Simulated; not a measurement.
# TaO3: a line through an energy map

How does the energy of TaO3 (Pm-3m, No. 221; 4 atoms in the cell) vary with strain +e along z and -e/2 along x and y, at amplitude of mode 4 (144 cm⁻¹) = −0.292 Å?

Computed with an electronic-structure code (DFT PBE, scalar-relativistic, plane waves, PAW, unless a step's input says otherwise).

11 further runs of the same task are left out: 11 set aside as unsound or not needed.

## 1. The structure to begin with

It takes space group Pm-3m (No. 221, cubic). Conventional cell: a = 3.956 Å, b = 3.956 Å, c = 3.956 Å, α = 90.00°, β = 90.00°, γ = 90.00°. Ta (site symmetry m-3m) is surrounded by 6 O at 1.98 Å. O (site symmetry 4/mmm) has 2 Ta at 1.98 Å as nearest neighbours.

Coordinates:

```cif
data_structure
_symmetry_space_group_name_H-M 'Pm-3m'
_symmetry_Int_Tables_number 221
_cell_length_a 3.9562
_cell_length_b 3.9562
_cell_length_c 3.9562
_cell_angle_alpha 90.000
_cell_angle_beta 90.000
_cell_angle_gamma 90.000
_cell_volume 61.92
loop_
_atom_site_label
_atom_site_type_symbol
_atom_site_symmetry_multiplicity
_atom_site_Wyckoff_symbol
_atom_site_fract_x
_atom_site_fract_y
_atom_site_fract_z
_atom_site_occupancy
Ta1 Ta 1 b 0.50000 0.50000 0.50000 1
O1 O 3 c 0.00000 0.50000 0.50000 1
```

It goes back to an entry of the Materials Project, which need not be the stable form.

This cell was relaxed beforehand with the same method: volume 15.48 Å³/atom, gap on the mesh none (metal), site moments up to 0.3 μB.

## 2. What is varied

The energy is mapped over a normal mode and a strain (zone-centre modes of the cell shown) (x along [1 0 0], y along [0 1 0], z along [0 0 1] of the conventional cell).

- amplitude of mode 4 (144 cm⁻¹), largest displacement in the unstrained cell: 11 values from −0.292 to 0.292 Å
- strain +e along z and -e/2 along x and y: 7 values from −7.00 to 7.00 %

Nothing else is relaxed (the pattern is fixed in fractional coordinates). Energies count from the relaxed high-symmetry cell. Points are written as (first, second).

The modes come from a phonon run on the reference cell, made beforehand.

The patterns, per unit of each coordinate (Å):

| atom | x1 | y1 | z1 |
| --- | --- | --- | --- |
| Ta1 | -0.227 | 0.000 | 0.000 |
| O2 | 0.565 | 0.000 | 0.000 |
| O3 | 1.000 | 0.000 | 0.000 |
| O4 | 1.000 | 0.000 | 0.000 |

## 3. Grid point (−0.292 Å, −7.00 %)

File input.yaml:

```yaml
crystal:
  lattice:
    - [4.0946397723, 0.0, 0.0]
    - [0.0, 4.0946397723, 0.0]
    - [0.0, 0.0, 3.6792415345]
  atoms:
    - { symbol: Ta, position: [0.5167403553, 0.5, 0.5] }
    - { symbol: O, position: [-0.0417151895, 0.5, 0.5], spin: 0.35 }
    - { symbol: O, position: [0.4261913094, 0.5, 0.0], spin: 0.35 }
    - { symbol: O, position: [0.4261913094, 0.0, 0.5], spin: 0.35 }
basis:
  ecutwfc: 520.0
kpoints:
  mp_grid: { grid: [10, 10, 10] }
hamiltonian:
  xc: pbe
scf:
  occupations: { method: gaussian, width: 0.15 }
output:
  forces: true
  stress: true
  eigenvalues: true
  populations: true
magnetization:
  spin_polarized: true
```

Launch:

```sh
$ dft run input.yaml --threads 4 --pin off --max-ram 8192MiB --backend cpu --events-out ev --progress --plain --runs-dir out
```

Output (excerpt; [...] marks lines left out):

```text
Warning: RAYON_NUM_THREADS=4 ignored (pool sized by the plan → 4); use --threads N
[...]
Pseudopotentials: kind: paw
Pseudopotential: Ta, paw, valence charge 13, recommended cutoff 420 eV (normal), Ta.paw
Pseudopotential: O, paw, valence charge 6, recommended cutoff 420 eV (normal), O.paw
Functional definition: PBE
[...]
Crystal: 4 atoms, lattice volume = 61.686 Å³
Basis set: ecut = 520 eV, 1685 PW (Γ), exchange–correlation on 64×64×60 points (8 copies of the dense FFT grid, shifted against one another)
Bands: 21, of which v1, the nominal top of the filled ones, is band 16 counted from 1 (15 counted from 0)
Symmetry: 4 space group operations
Space group: Pmm2 (ITA 25), of the structure as read, at distance tolerance 4.0e-5 Å
Magnetic group: BNS 25.57 (UNI 155), of the structure as read, at distance tolerance 4.0e-5 Å
k-points: 216 of 1000 (time reversal used)
[...]
Starting moments: Σ|m| = 1.05 μB on 3 of 4 sites
[...]
SCF iter   1: F=—  HF=-11631.321599 eV  |F-HF|=—  |Δ(HF+E_count)|=         —  Δρ=4.04e-2 (↑3.17e-2 ↓4.04e-2)  dr2=3.37e0  dr2_m=8.46e-2  M=0.673 μB ∫|m|=0.815 μB  β_m=0.30  ethr=3.10e-3  ⟨swp⟩=5.3  Hψ=43702  notcnv=0
[...]
spin=Collinear: Kerker preconditioning applied to the charge; magnetization (m = ρ↑ − ρ↓) channel mixes plain (no charge-response kernel on spin).
[...]
SCF iter  15: F=-11635.540511 eV  HF=-11635.540511 eV  |F-HF|=2.59e-9  |Δ(HF+E_count)|=   1.24e-9  Δρ=1.94e-6 (↑6.57e-7 ↓1.94e-6)  dr2=3.46e-9  dr2_m=4.25e-10  M=0.950 μB ∫|m|=1.112 μB  ethr=5.23e-11  ⟨swp⟩=3.0  Hψ=21286  notcnv=0
[...]
SCF converged after 15 iterations
Magnetization: 0.9501 μB (15.9751 up, 15.0249 down)
Absolute magnetization: 1.1125 μB (∫|ρ↑−ρ↓|, with the PAW one-centre terms)
Spin contamination: 0.0069 ħ² per cell (⟨S²⟩ above its minimum at these occupations)
Per-site moments (μB) at R_I (Å): [(-0.02651390822859339, 0.745785763593938), (0.20063679281617863, 0.745785763593938), (0.20266718918327337, 0.7741023611254954), (0.5013575424256899, 0.8582563799084499)]
Free energy (F): -11635.540511 eV
[...]
E sigma→0 (E₀):  -11635.525688 eV
Entropy (-TS):   -0.029647 eV (-7.412 meV/atom)
Fermi energy:    4.096646 eV
[...]
--- Forces (eV/Å), atoms counted from 1 ---
  atom   1  Ta    -1.34180024     0.00000000     0.00000000
  atom   2  O      0.80515196     0.00000000     0.00000000
  atom   3  O     -0.41017176     0.00000000     0.00000000
  atom   4  O      0.94684983     0.00000000     0.00000000
[...]
--- Stress (GPa, compression-positive) ---
        1.741411       0.000000       0.000000
        0.000000     -11.649459       0.000000
        0.000000       0.000000      24.877649
  P = ⅓ Tr σ = 4.9899 GPa (49.899 kbar)
--- Band table (eV; the first three rows and the last of 432) ---
  k-point 0 ↑: bands = ["-62.6900", "-29.3892", "-29.3408", "-29.2061", "-13.7960", "-12.7773", "-12.2557", "1.1967", "1.4812", "1.5612", "2.7369", "2.7400", "2.7579", "3.1239", "3.1468", "3.2391", "7.3339", "8.7107", "9.6813", "10.1889", "11.7309"]
[...]
--- Löwdin populations: 4 sites ---
  site symbol       q [e]    m [muB]
     0     Ta     11.2525    -0.1125
     1      O      6.5473     0.2478
     2      O      6.5343     0.2362
     3      O      6.5311     0.5842
  spilling = 0.004352 (of n_electrons = 31.000000)
```

Run time: 38 s. Hardware: 4 threads of Arm Neoverse V1, shared host; peak memory 0.93 GiB.

Energy on the map's scale: 0.63 eV.

## 4. A further run, with the input changed

input.yaml: that of step 3 with these lines changed.

```diff
@@ -18,7 +18,8 @@
   occupations: { method: gaussian, width: 0.15 }
+  mixing: { algorithm: broyden, beta: 0.95, ndim: 1, preconditioner: none }
+  max_iter: 75
 output:
   forces: true
+  eigenvalues: true
   stress: true
-  eigenvalues: true
-  populations: true
 magnetization:
```

Launch:

```sh
$ dft run input.yaml --threads 4 --pin off --max-ram 8192MiB --backend cpu --events-out ev --progress --plain --runs-dir out
```

Output (excerpt; [...] marks lines left out):

```text
Warning: RAYON_NUM_THREADS=4 ignored (pool sized by the plan → 4); use --threads N
[...]
[... 4 set-up lines as earlier in the session ...]
[...]
Crystal: 4 atoms, lattice volume = 61.686 Å³
Basis set: ecut = 520 eV, 1685 PW (Γ), exchange–correlation on 64×64×60 points (8 copies of the dense FFT grid, shifted against one another)
Bands: 21, of which v1, the nominal top of the filled ones, is band 16 counted from 1 (15 counted from 0)
[... 2 set-up lines as earlier in the session ...]
Magnetic group: BNS 25.57 (UNI 155), of the structure as read, at distance tolerance 4.0e-5 Å
k-points: 216 of 1000 (time reversal used)
[...]
Free energy (F): -11635.540511 eV
[...]
E sigma→0 (E₀):  -11635.525688 eV
Entropy (-TS):   -0.029647 eV (-7.412 meV/atom)
Fermi energy:    4.096621 eV
[...]
--- Forces (eV/Å), atoms counted from 1 ---
  atom   1  Ta    -1.34190605     0.00000000     0.00000000
  atom   2  O      0.80520461     0.00000000     0.00000000
  atom   3  O     -0.41018635     0.00000000     0.00000000
  atom   4  O      0.94687888     0.00000000     0.00000000
[...]
--- Stress (GPa, compression-positive) ---
        1.741696       0.000000       0.000000
        0.000000     -11.650144       0.000000
        0.000000       0.000000      24.877869
  P = ⅓ Tr σ = 4.9898 GPa (49.898 kbar)
--- Band table (eV; the first three rows and the last of 432) ---
  k-point 0 ↑: bands = ["-62.6900", "-29.3892", "-29.3408", "-29.2061", "-13.7960", "-12.7774", "-12.2557", "1.1967", "1.4812", "1.5611", "2.7369", "2.7399", "2.7579", "3.1239", "3.1468", "3.2390", "7.3339", "8.7107", "9.6813", "10.1889", "11.7309"]
[...]
```

Wall time 2.5 min (4 threads of Arm Neoverse V1, shared host); peak memory 1.8 GiB.

## 5. Can this result be trusted?

This run ends as converged, with warnings (stability check not made). Convergence says nothing about whether the input makes sense.

In the input, scf.mixing.algorithm is broyden; scf.mixing.beta is 0.95; scf.mixing.ndim is 1; scf.mixing.preconditioner is none. What could go wrong: mixing too aggressive. Here it did no harm, as the sound run's energy shows (within 1 meV an atom). Several mixing settings were changed at once, so this run can't tell how much each is to blame.

To undo it: delete scf.mixing.algorithm, scf.mixing.beta, scf.mixing.ndim and scf.mixing.preconditioner (the default then holds).

| run | ending | energy change | pressure (GPa) | gap (eV) | abs. moment (μB) | force (eV/Å) | cycles | time |
| --- | --- | --- | --- | --- | --- | --- | --- | --- |
| step 3 | converged | 0 | 5.0 | 0.00 | 1.11 | 1.34 | 15 | 38 s |
| altered | converged | 0.0 meV/atom | 5.0 | 0.00 | 1.11 | 1.34 | 51 | 2.5 min |

Same state: the changed mixing leaves the energy within 0.5 meV/atom. Cost: 51 SCF cycles against 15, 2.5 min against 38 s.

## 6. Grid point (−0.292 Å, −4.67 %)

input.yaml: that of step 3 with these lines changed.

```diff
@@ -2,5 +2,5 @@
   lattice:
-    - [4.0946397723, 0.0, 0.0]
-    - [0.0, 4.0946397723, 0.0]
-    - [0.0, 0.0, 3.6792415345]
+    - [4.0485503487, 0.0, 0.0]
+    - [0.0, 4.0485503487, 0.0]
+    - [0.0, 0.0, 3.7714203815]
   atoms:
```

Launch:

```sh
$ dft run input.yaml --threads 4 --pin off --max-ram 8192MiB --backend cpu --events-out ev --progress --plain --runs-dir out
```

Output (excerpt; [...] marks lines left out):

```text
[...]
SCF converged after 15 iterations
Magnetization: 0.9399 μB (15.9699 up, 15.0301 down)
Absolute magnetization: 1.1054 μB (∫|ρ↑−ρ↓|, with the PAW one-centre terms)
Spin contamination: 0.0067 ħ² per cell (⟨S²⟩ above its minimum at these occupations)
Per-site moments (μB) at R_I (Å): [(-0.026330879085491418, 0.7373911702024359), (0.183184431475858, 0.7373911702024359), (0.24865930968421615, 0.7924180712247992), (0.4656150794824047, 0.8485958129109328)]
Free energy (F): -11635.750513 eV
[...]
E sigma→0 (E₀):  -11635.736606 eV
Entropy (-TS):   -0.027813 eV (-6.953 meV/atom)
Fermi energy:    4.043799 eV
[...]
--- Forces (eV/Å), atoms counted from 1 ---
  atom   1  Ta    -2.38008010     0.00000000     0.00000000
  atom   2  O      1.38529609     0.00000000     0.00000000
  atom   3  O      0.11729542     0.00000000     0.00000000
  atom   4  O      0.87748636     0.00000000     0.00000000
[...]
--- Stress (GPa, compression-positive) ---
        5.640612       0.000000       0.000000
        0.000000      -9.372633       0.000000
        0.000000       0.000000      13.190372
  P = ⅓ Tr σ = 3.1528 GPa (31.528 kbar)
--- Band table (eV; the first three rows and the last of 432) ---
  k-point 0 ↑: bands = ["-62.7282", "-29.4163", "-29.3480", "-29.2451", "-13.6165", "-12.8104", "-12.3817", "1.2805", "1.4753", "1.6858", "2.6176", "2.6309", "2.7874", "3.1132", "3.1370", "3.1524", "7.3038", "8.7728", "9.3806", "10.3275", "11.7963"]
[...]
--- Löwdin populations: 4 sites ---
  site symbol       q [e]    m [muB]
     0     Ta     11.2508    -0.1151
     1      O      6.5384     0.2259
     2      O      6.5427     0.2906
     3      O      6.5340     0.5439
  spilling = 0.004325 (of n_electrons = 31.000000)
```

It took 38 s on 4 threads of Arm Neoverse V1, shared host; peak memory 0.93 GiB.

Energy on the map's scale: 0.42 eV.

## 7. Grid point (−0.292 Å, −2.33 %)

input.yaml: that of step 6 with these lines changed.

```diff
@@ -2,5 +2,5 @@
   lattice:
-    - [4.0485503487, 0.0, 0.0]
-    - [0.0, 4.0485503487, 0.0]
-    - [0.0, 0.0, 3.7714203815]
+    - [4.0022631165, 0.0, 0.0]
+    - [0.0, 4.0022631165, 0.0]
+    - [0.0, 0.0, 3.863994846]
   atoms:
```

Launch:

```sh
$ dft run input.yaml --threads 4 --pin off --max-ram 8192MiB --backend cpu --events-out ev --progress --plain --runs-dir out
```

Output (excerpt; [...] marks lines left out):

```text
Warning: RAYON_NUM_THREADS=4 ignored (pool sized by the plan → 4); use --threads N
[...]
[... 4 set-up lines as earlier in the session ...]
[...]
Crystal: 4 atoms, lattice volume = 61.894 Å³
Basis set: ecut = 520 eV, 1679 PW (Γ), exchange–correlation on 60×60×60 points (8 copies of the dense FFT grid, shifted against one another)
Bands: 21, of which v1, the nominal top of the filled ones, is band 16 counted from 1 (15 counted from 0)
[... 2 set-up lines as earlier in the session ...]
Magnetic group: BNS 25.57 (UNI 155), of the structure as read, at distance tolerance 4.0e-5 Å
k-points: 216 of 1000 (time reversal used)
[...]
Fermi energy:    4.012615 eV
[...]
--- Forces (eV/Å), atoms counted from 1 ---
  atom   1  Ta    -3.30172415     0.00000000     0.00000000
  atom   2  O      2.02586835     0.00000000    -0.00000000
  atom   3  O      0.47765783     0.00000000    -0.00000000
  atom   4  O      0.79820841     0.00000000    -0.00000000
[...]
--- Stress (GPa, compression-positive) ---
       10.358269       0.000000      -0.000000
        0.000000      -6.758401       0.000000
       -0.000000       0.000000       3.702935
  P = ⅓ Tr σ = 2.4343 GPa (24.343 kbar)
--- Band table (eV; the first three rows and the last of 432) ---
  k-point 0 ↑: bands = ["-62.7458", "-29.4775", "-29.3100", "-29.2668", "-13.5138", "-12.7990", "-12.4899", "1.3583", "1.4592", "1.7857", "2.5098", "2.5177", "2.8264", "3.1003", "3.1204", "3.1405", "7.2869", "8.8555", "9.1421", "10.4348", "11.7357"]
[...]
--- Löwdin populations: 4 sites ---
  site symbol       q [e]    m [muB]
     0     Ta     11.2501    -0.1182
     1      O      6.5307     0.2109
     2      O      6.5465     0.3610
     3      O      6.5389     0.4966
  spilling = 0.004315 (of n_electrons = 31.000000)
```

Wall time 33 s (4 threads of Arm Neoverse V1, shared host); peak memory 0.93 GiB.

Energy on the map's scale: 0.35 eV.

## 8. The run at (−0.292 Å, 0.00 %)

input.yaml: that of step 7 with these lines changed.

```diff
@@ -2,5 +2,5 @@
   lattice:
-    - [4.0022631165, 0.0, 0.0]
-    - [0.0, 4.0022631165, 0.0]
-    - [0.0, 0.0, 3.863994846]
+    - [3.956173693, 0.0, 0.0]
+    - [0.0, 3.956173693, 0.0]
+    - [0.0, 0.0, 3.956173693]
   atoms:
```

Launch:

```sh
$ dft run input.yaml --threads 4 --pin off --max-ram 8192MiB --backend cpu --events-out ev --progress --plain --runs-dir out
```

Output (excerpt; [...] marks lines left out):

```text
[...]
SCF converged after 12 iterations
Magnetization: 0.9626 μB (15.9813 up, 15.0187 down)
Absolute magnetization: 1.1363 μB (∫|ρ↑−ρ↓|, with the PAW one-centre terms)
Spin contamination: 0.0070 ħ² per cell (⟨S²⟩ above its minimum at these occupations)
Per-site moments (μB) at R_I (Å): [(-0.025771755817740778, 0.7205659551553061), (0.16007910085967225, 0.7205659551553061), (0.3811596743213055, 0.8292332172937371), (0.3811596743213056, 0.8292332172937371)]
Free energy (F): -11635.792672 eV
[...]
E sigma→0 (E₀):  -11635.781125 eV
Entropy (-TS):   -0.023094 eV (-5.773 meV/atom)
Fermi energy:    4.012738 eV
[...]
--- Forces (eV/Å), atoms counted from 1 ---
  atom   1  Ta    -4.12904332    -0.00000000     0.00000000
  atom   2  O      2.72062772    -0.00000000     0.00000000
  atom   3  O      0.70417636    -0.00000000     0.00000000
  atom   4  O      0.70417636    -0.00000000     0.00000000
[...]
--- Stress (GPa, compression-positive) ---
       15.831845       0.000000       0.000000
        0.000000      -3.718532       0.000000
        0.000000       0.000000      -3.718532
  P = ⅓ Tr σ = 2.7983 GPa (27.983 kbar)
--- Band table (eV; the first three rows and the last of 252) ---
  k-point 0 ↑: bands = ["-62.7390", "-29.5208", "-29.2684", "-29.2684", "-13.4796", "-12.7540", "-12.5697", "1.4345", "1.4345", "1.8750", "2.4200", "2.4200", "2.8712", "3.1125", "3.1276", "3.1276", "7.2847", "8.9612", "8.9612", "10.4585", "11.5807"]
[...]
--- Löwdin populations: 4 sites ---
  site symbol       q [e]    m [muB]
     0     Ta     11.2502    -0.1210
     1      O      6.5246     0.1968
     2      O      6.5457     0.4462
     3      O      6.5457     0.4462
  spilling = 0.004319 (of n_electrons = 31.000000)
```

Wall time 21 s (4 threads of Arm Neoverse V1, shared host); peak memory 0.71 GiB.

On the map this point reads 0.38 eV.

## 9. Grid point (−0.292 Å, 4.67 %)

input.yaml: that of step 8 with these lines changed.

```diff
@@ -2,5 +2,5 @@
   lattice:
-    - [3.956173693, 0.0, 0.0]
-    - [0.0, 3.956173693, 0.0]
-    - [0.0, 0.0, 3.956173693]
+    - [3.8637970373, 0.0, 0.0]
+    - [0.0, 3.8637970373, 0.0]
+    - [0.0, 0.0, 4.1409270045]
   atoms:
```

Launch:

```sh
$ dft run input.yaml --threads 4 --pin off --max-ram 8192MiB --backend cpu --events-out ev --progress --plain --runs-dir out
```

Output (excerpt; [...] marks lines left out):

```text
Warning: RAYON_NUM_THREADS=4 ignored (pool sized by the plan → 4); use --threads N
[...]
[... 4 set-up lines as earlier in the session ...]
[...]
Crystal: 4 atoms, lattice volume = 61.820 Å³
Basis set: ecut = 520 eV, 1671 PW (Γ), exchange–correlation on 60×60×64 points (8 copies of the dense FFT grid, shifted against one another)
Bands: 21, of which v1, the nominal top of the filled ones, is band 16 counted from 1 (15 counted from 0)
[... 2 set-up lines as earlier in the session ...]
Magnetic group: BNS 25.57 (UNI 155), of the structure as read, at distance tolerance 4.0e-5 Å
k-points: 216 of 1000 (time reversal used)
[...]
Fermi energy:    4.114220 eV
[...]
--- Forces (eV/Å), atoms counted from 1 ---
  atom   1  Ta    -5.64838942     0.00000000     0.00000000
  atom   2  O      4.31768849     0.00000000     0.00000000
  atom   3  O      0.87845844     0.00000000     0.00000000
  atom   4  O      0.45221365     0.00000000     0.00000000
[...]
--- Stress (GPa, compression-positive) ---
       29.286187       0.000000       0.000000
        0.000000       4.039313       0.000000
        0.000000       0.000000     -13.652730
  P = ⅓ Tr σ = 6.5576 GPa (65.576 kbar)
--- Band table (eV; the first three rows and the last of 432) ---
  k-point 0 ↑: bands = ["-62.6448", "-29.5513", "-29.2058", "-29.1541", "-13.4904", "-12.7110", "-12.5554", "1.3762", "1.6101", "2.0913", "2.3119", "2.3176", "3.0169", "3.0531", "3.2085", "3.2323", "7.3263", "8.7468", "9.2552", "10.0804", "11.5879"]
[...]
--- Löwdin populations: 4 sites ---
  site symbol       q [e]    m [muB]
     0     Ta     11.2521    -0.1151
     1      O      6.5156     0.1447
     2      O      6.5327     0.6118
     3      O      6.5646     0.3328
  spilling = 0.004354 (of n_electrons = 31.000000)
```

Run time: 39 s. Hardware: 4 threads of Arm Neoverse V1, shared host; peak memory 0.93 GiB.

Energy on the map's scale: 0.75 eV.

[end of part 1 of 2]
